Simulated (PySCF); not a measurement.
# revPBE/def2-TZVPPD run of GaF (SMILES [F][Ga])

What is the vertical ionisation energy of GaF at revPBE/def2-TZVPPD? Input form: a Python script.

Program for the calculation: PySCF 2.14.0.

1 further run of the same task is left out (set aside as unsound or not needed).

## Step 1: The system as given

GaF: 2 atoms, total charge 0, spin state singlet. As SMILES, `[F][Ga]`. The shape comes from GFN2-xTB, which is rough for such elements, and wasn't checked as a minimum.

Bond lengths: F1–Ga2 1.799 Å.

## Step 2: The energy at revPBE/def2-TZVPPD

input.py reads:

```python
# FGa
from pyscf import gto, dft

molecule = gto.M(
    atom='''
F      0.000000     0.000000     0.000000
Ga     0.000000     0.000000     3.399901
''',
    basis='def2-tzvppd',
    verbose=4,
    max_memory=1860,
    unit='bohr',
)

mf = dft.RKS(molecule, xc='revpbe')
mf.grids.level = 5
mf.conv_tol = 1e-10
mf.kernel()
if not mf.converged:
    mf = mf.newton().run(mf.mo_coeff, mf.mo_occ)

energy = mf.e_tot
print(f'total energy: {energy:.8f} hartree')
```

Launch:

```
OMP_NUM_THREADS=1 python input.py
```

Log:

```text
PySCF version 2.14.0

[INPUT] num. atoms = 2
[INPUT] num. electrons = 40
[INPUT] charge = 0
[INPUT] spin (= nelec alpha-beta = 2S) = 0
[INPUT] symmetry False subgroup None
[INPUT] Mole.unit = bohr
[INPUT] Symbol           X                Y                Z      unit          X                Y                Z       unit  Magmom
[INPUT]  1 F      0.000000000000   0.000000000000   0.000000000000 AA    0.000000000000   0.000000000000   0.000000000000 Bohr   0.0
[INPUT]  2 Ga     0.000000000000   0.000000000000   1.799150128584 AA    0.000000000000   0.000000000000   3.399901000000 Bohr   0.0

nuclear repulsion = 82.0612129588479
number of shells = 32
number of NR pGTOs = 161
number of NR cGTOs = 94
basis = def2-tzvppd
ecp = {}

******** <class 'pyscf.dft.rks.RKS'> ********
method = RKS
initial guess = minao
damping factor = 0
level_shift factor = 0
DIIS = <class 'pyscf.scf.diis.CDIIS'>
diis_start_cycle = 1
diis_space = 8
diis_damp = 0
SCF conv_tol = 1e-10
SCF conv_tol_grad = None
SCF max_cycles = 50
direct_scf = True
direct_scf_tol = 1e-13
XC library pyscf.dft.libxc version 7.0.0
    S. Lehtola, C. Steigemann, M. J.T. Oliveira, and M. A.L. Marques.,  SoftwareX 7, 1–5 (2018)
XC functionals = revpbe
    Y. Zhang and W. Yang.,  Phys. Rev. Lett. 80, 890 (1998)
    J. P. Perdew, K. Burke, and M. Ernzerhof.,  Phys. Rev. Lett. 77, 3865 (1996)
    J. P. Perdew, K. Burke, and M. Ernzerhof.,  Phys. Rev. Lett. 78, 1396 (1997)
radial grids:
    Treutler-Ahlrichs [JCP 102, 346 (1995); DOI:10.1063/1.469408] (M4) radial grids

becke partition: Becke, JCP 88, 2547 (1988); DOI:10.1063/1.454033
pruning grids: <function nwchem_prune>
grids dens level: 5
symmetrized grids: False
atomic radii adjust function: <function treutler_atomic_radii_adjust>
small_rho_cutoff = 0
Set gradient conv threshold to 1e-05
Initial guess from minao.
tot grids = 89160
init E= -2024.05548849661
  HOMO = -0.249347990530147  LUMO = -0.0690092983014005  gap/eV = 4.90727
cycle= 1 E= -2024.4759705599  delta_E= -0.42  |g|= 1.13  |ddm|= 1.02
  HOMO = -0.145727829929403  LUMO = -0.0468319470354515  gap/eV = 2.69109
cycle= 2 E= -2020.19318568129  delta_E= 4.28  |g|= 4.52  |ddm|= 2.49
  HOMO = -0.257810324299463  LUMO = -0.0756436852731746  gap/eV = 4.95701
cycle= 3 E= -2024.55449720095  delta_E= -4.36  |g|= 0.785  |ddm|= 2.21
  HOMO = -0.235997484796719  LUMO = -0.0712119870183632  gap/eV = 4.48404
cycle= 4 E= -2024.61722709677  delta_E= -0.0627  |g|= 0.306  |ddm|= 0.511
  HOMO = -0.249068564555602  LUMO = -0.0801140798768367  gap/eV = 4.59749
cycle= 5 E= -2024.62744801441  delta_E= -0.0102  |g|= 0.0864  |ddm|= 0.101
  HOMO = -0.246675008582535  LUMO = -0.0770539750794148  gap/eV = 4.61562
cycle= 6 E= -2024.62906109464  delta_E= -0.00161  |g|= 0.0216  |ddm|= 0.0586
  HOMO = -0.247653800045981  LUMO = -0.0772233913454411  gap/eV = 4.63765
cycle= 7 E= -2024.62913755642  delta_E= -7.65e-05  |g|= 0.00349  |ddm|= 0.00944
  HOMO = -0.247780202794061  LUMO = -0.0772850202721874  gap/eV = 4.63941
cycle= 8 E= -2024.62913987088  delta_E= -2.31e-06  |g|= 0.000283  |ddm|= 0.00255
  HOMO = -0.247741798063018  LUMO = -0.0772539800971107  gap/eV = 4.63921
cycle= 9 E= -2024.62913988293  delta_E= -1.21e-08  |g|= 2.17e-05  |ddm|= 0.000244
  HOMO = -0.247740697736269  LUMO = -0.0772533816501594  gap/eV = 4.63920
cycle= 10 E= -2024.62913988304  delta_E= -1.06e-10  |g|= 5.28e-06  |ddm|= 2.06e-05
  HOMO = -0.247741487598688  LUMO = -0.0772540876900594  gap/eV = 4.63920
cycle= 11 E= -2024.62913988304  delta_E= 9.09e-13  |g|= 3.99e-07  |ddm|= 6.83e-06
  HOMO = -0.247741398658611  LUMO = -0.0772540395999624  gap/eV = 4.63920
Extra cycle  E= -2024.62913988304  delta_E= -1.36e-12  |g|= 8.38e-07  |ddm|= 6.25e-07
converged SCF energy = -2024.62913988304
total energy: -2024.62913988 hartree
```

Wall time 7.2 s (1 thread of Arm Neoverse V2, shared host); peak memory 0.44 GiB.

## Step 3: The doublet cation at the same level

calc.py reads:

```python
from pyscf import gto, dft

mol = gto.Mole()
mol.atom = '''
F      0.000000     0.000000     0.000000
Ga     0.000000     0.000000     3.399901
'''
mol.spin = 1
mol.charge = 1
mol.verbose = 4
mol.unit = 'bohr'
mol.basis = 'def2-tzvppd'
mol.max_memory = 1860
mol.build()

ks = dft.UKS(mol)
ks.xc = 'revpbe'
ks.grids.level = 5
ks.conv_tol = 1e-10
ks.kernel()
if not ks.converged:
    ks = ks.newton().run(ks.mo_coeff, ks.mo_occ)

e_tot = ks.e_tot
print('Final energy', e_tot)
```

Launch:

```
OMP_NUM_THREADS=1 python calc.py
```

Log:

```text
PySCF version 2.14.0

[INPUT] num. atoms = 2
[INPUT] num. electrons = 39
[INPUT] charge = 1
[INPUT] spin (= nelec alpha-beta = 2S) = 1
[INPUT] symmetry False subgroup None
[INPUT] Mole.unit = bohr
[INPUT] Symbol           X                Y                Z      unit          X                Y                Z       unit  Magmom
[INPUT]  1 F      0.000000000000   0.000000000000   0.000000000000 AA    0.000000000000   0.000000000000   0.000000000000 Bohr   0.0
[INPUT]  2 Ga     0.000000000000   0.000000000000   1.799150128584 AA    0.000000000000   0.000000000000   3.399901000000 Bohr   0.0

nuclear repulsion = 82.0612129588479
number of shells = 32
number of NR pGTOs = 161
number of NR cGTOs = 94
basis = def2-tzvppd
ecp = {}

[... 36 lines left out ...]
WARN: HOMO -0.249347990530147 >= LUMO -0.249347990530154
[... 50 lines left out ...]
converged SCF energy = -2024.24901972045  <S^2> = 0.75268472  2S+1 = 2.0026829
Final energy -2024.2490197204474
```

It took 13 s on 1 thread of Arm Neoverse V2, shared host; peak memory 0.45 GiB.

## Step 4: What came out

Level: revPBE/def2-TZVPPD.

| quantity | value |
| --- | --- |
| singlet GaF: total energy | -2024.62914 Eh |
| singlet GaF: dipole moment | 2.25 D |
| singlet GaF: HOMO energy | -6.74 eV |
| singlet GaF: LUMO energy | -2.10 eV |
| singlet GaF: HOMO–LUMO gap | 4.64 eV |
| doublet cation: total energy | -2024.24902 Eh |
| doublet cation: HOMO energy (highest over α and β) | -15.46 eV |
| doublet cation: LUMO energy (lowest over α and β) | -14.04 eV |
| doublet cation: ⟨S²⟩ | 0.753 |
| vertical ionisation energy (to the doublet cation) | 10.344 eV |

The vertical ionisation energy comes to 10.34 eV (239 kcal/mol). The negative HOMO energy of the first species, 6.74 eV, lies 3.60 eV below that difference.
